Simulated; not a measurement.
# C4H9I: one species, many methods

How much do the methods differ for C4H9I? The plan is to run it at one geometry with functionals of several rungs and with coupled cluster, and see how far each lands from CCSD(T) at the basis-set limit for the atomisation energy.

The runs use an electronic-structure code, Gaussian basis; functionals in def2-TZVPP, the program's frozen cores in correlated methods.

Plan: LDA (SPW92), PBE-D4, revPBE-D4, BLYP-D4, r2SCAN-D4, B97M-V, PBE0-D4, B3LYP-D4, r2SCANh-D4, r2SCAN0-D4, HSE06-D4, BHLYP-D4, CAM-B3LYP-D4, LC-ωPBE, ωB97X-V, ωB97M-V, B2PLYP, PBE-QIDH; CCSD(T)/def2-SVP; CCSD(T)/def2-TZVPP; MP2/def2-QZVPP; extrapolation to the limit; RPA on PBE.

**1. The geometry**

The geometry comes from an earlier relaxation with PBE0-D4 in a triple-zeta def2 set; it is a stationary point, not always the lowest conformer. I takes the def2 core potential; no spin-orbit term is included.

SMILES `CC(C)(C)I`, 14 atoms, charge 0, spin multiplicity 1.

Atoms are counted from 1 here; the program's logs count them from 0.

Bond lengths: C1–C2 1.515 Å, C1–H6 1.091 Å, C1–H7 1.091 Å, C1–H8 1.097 Å, C2–C3 1.515 Å, C2–C4 1.515 Å, C2–I5 2.197 Å, C3–H9 1.091 Å, C3–H10 1.091 Å, C3–H11 1.097 Å, C4–H12 1.097 Å, C4–H13 1.091 Å, C4–H14 1.091 Å. Angles: C2–C1–H6 111.6°, C2–C1–H7 111.6°, C2–C1–H8 108.7°, H6–C1–H7 108.5°, H6–C1–H8 108.1°, H7–C1–H8 108.1°, C1–C2–C3 111.7°, C1–C2–C4 111.7°, C1–C2–I5 107.2°, C3–C2–C4 111.7°, C3–C2–I5 107.2°, C4–C2–I5 107.2°, C2–C3–H9 111.6°, C2–C3–H10 111.6°, C2–C3–H11 108.7°, H9–C3–H10 108.5°, H9–C3–H11 108.1°, H10–C3–H11 108.1° and more.

**2. LDA**

This LDA is Slater exchange with PW92 correlation.

Input file in.yaml:

```yaml
crystal:
  periodic: [false, false, false]
  atoms:
    - {symbol: C, position_ang: [-1.339883, 0.494802, 0.269786]}
    - {symbol: C, position_ang: [0.096835, 0.255624, -0.145440]}
    - {symbol: C, position_ang: [0.999614, 0.054437, 1.053861]}
    - {symbol: C, position_ang: [0.211307, -0.889495, -1.130027]}
    - {symbol: I, position_ang: [0.784096, 2.069192, -1.177381]}
    - {symbol: H, position_ang: [-1.425707, 1.342838, 0.950299]}
    - {symbol: H, position_ang: [-1.982633, 0.675967, -0.592584]}
    - {symbol: H, position_ang: [-1.708348, -0.398225, 0.788776]}
    - {symbol: H, position_ang: [0.944020, 0.896699, 1.744613]}
    - {symbol: H, position_ang: [2.039949, -0.081082, 0.755591]}
    - {symbol: H, position_ang: [0.677289, -0.847336, 1.588213]}
    - {symbol: H, position_ang: [-0.126494, -1.809799, -0.638549]}
    - {symbol: H, position_ang: [1.241403, -1.037273, -1.456662]}
    - {symbol: H, position_ang: [-0.411439, -0.726348, -2.010485]}
basis:
  gaussian: {orbitals: def2-TZVPP}
hamiltonian: {xc: lda}
output: {orbitals: {seedname: orbitals}}
```

Run with:

```console
$ dft run in.yaml --threads 2 --pin off --events-out ev --progress --plain --max-ram 22528MiB --backend cuda --devices 0, --max-vram 18GiB
```

The runs that follow: PBE-D4 (GGA); revPBE-D4 (GGA); BLYP-D4 (GGA); r2SCAN-D4 (meta-GGA); B97M-V (meta-GGA); B3LYP-D4 (hybrid); r2SCANh-D4 (hybrid); r2SCAN0-D4 (hybrid); HSE06-D4 (hybrid); BHLYP-D4 (hybrid); CAM-B3LYP-D4 (range-separated); LC-ωPBE (range-separated); ωB97X-V (range-separated); ωB97M-V (range-separated); B2PLYP (double hybrid); PBE-QIDH (double hybrid); CCSD(T) in def2-SVP; CCSD(T) in def2-TZVPP; MP2 in def2-QZVPP; RPA on PBE orbitals.

Before running them: what should the planned runs give, taken together? Wanted: atomisation energy, CCSD(T)/CBS; farthest beyond LDA; mean size of error, GGA; mean size of error, meta-GGA; mean size of error, hybrid; mean size of error, range-separated; mean size of error, double hybrid; gap, smallest and largest; T1 diagnostic.

**Answer**, as computed:

| quantity | value |
| --- | --- |
| atomisation energy, CCSD(T)/CBS | 1265.0 kcal/mol |
| functionals within 12.7 kcal/mol (1.0 %) | revPBE-D4, BLYP-D4, r2SCAN-D4, B97M-V, PBE0-D4, B3LYP-D4, r2SCANh-D4, r2SCAN0-D4, HSE06-D4, CAM-B3LYP-D4, LC-ωPBE, ωB97X-V, ωB97M-V, PBE-QIDH |
| farthest beyond LDA | BHLYP-D4 (-31.0 kcal/mol) |
| mean size of error, GGA | 12.3 kcal/mol |
| mean size of error, meta-GGA | 1.7 kcal/mol |
| mean size of error, hybrid | 10.4 kcal/mol |
| mean size of error, range-separated | 4.5 kcal/mol |
| mean size of error, double hybrid | 9.9 kcal/mol |
| gap, smallest and largest | 4.16 eV (BLYP-D4), 11.10 eV (LC-ωPBE) |
| T1 diagnostic | 0.0088 |
| triples share of the correlation energy | 3.3 % |

What this shows: The LDA atomisation energy is off by 166.0 kcal/mol (13 %): it overbinds. PBE-D4 misses by +19.0 kcal/mol. Double hybrids carry the basis error of their MP2 part in triple zeta, and no dispersion term here, so their miss is partly the set-up's. The rungs meta-GGA, range-separated, double hybrid, hybrid, GGA miss on average by less than the doubt on the reference (12.7 kcal/mol), so they tie. The reference freezes the cores and leaves out spin-orbit coupling and excitations past (T), and its outer-core shells are covered unevenly, so misses under about 12.7 kcal/mol can't be ranked. All levels share the lack of spin-orbit coupling, which lowers the free heavy atoms and so the true binding. Hartree-Fock recovers 75 % of the binding; the rest is correlation. CCSD(T) in def2-SVP is off by -52.3 kcal/mol, more than most functionals: a good method in a small basis is no reference. Orbital gaps span 4.2 to 11.1 eV; exact exchange widens them. Against the measured enthalpy of formation, CCSD(T)/CBS is off by -7.7 kcal/mol and PBE-D4 by -26.7 kcal/mol. Left out at every level are anharmonicity, which would lower the calculated values a little, and the spin-orbit lowering of the C, I atoms, which would raise them by several kJ/mol an atom or more for Cl, Br and I; core-valence correlation, missing in the reference, would lower it. Correlated methods include outer-core shells of I, which these sets cover unevenly.

**Sources of the measured values.**

From CRC Handbook of Chemistry and Physics, for the gas of C4H9I at 298.15 K: enthalpy of formation -72.1 kJ/mol.

Cost: 23 of the runs behind this (inputs of 14 atoms) needed 2.9 s to 2.2 min of wall time each (median 4.3 s), on one NVIDIA H100 GPU, with 2 threads of AMD EPYC 7R13. Of these: CAM-B3LYP-D4/def2-TZVPP single point, 2.9 s; r2SCAN0-D4/def2-TZVPP single point, 3.5 s; B3LYP-D4/def2-TZVPP single point, 4.2 s; r2SCANh-D4/def2-TZVPP single point, 4.5 s; wB97M-V/def2-TZVPP single point, 6 s; PBE0-D4/def2-TZVP vibrational analysis, 2.2 min. Each time covers all that its run computed. The hosts and some GPUs were shared, so the times are rough. The program was a development build.
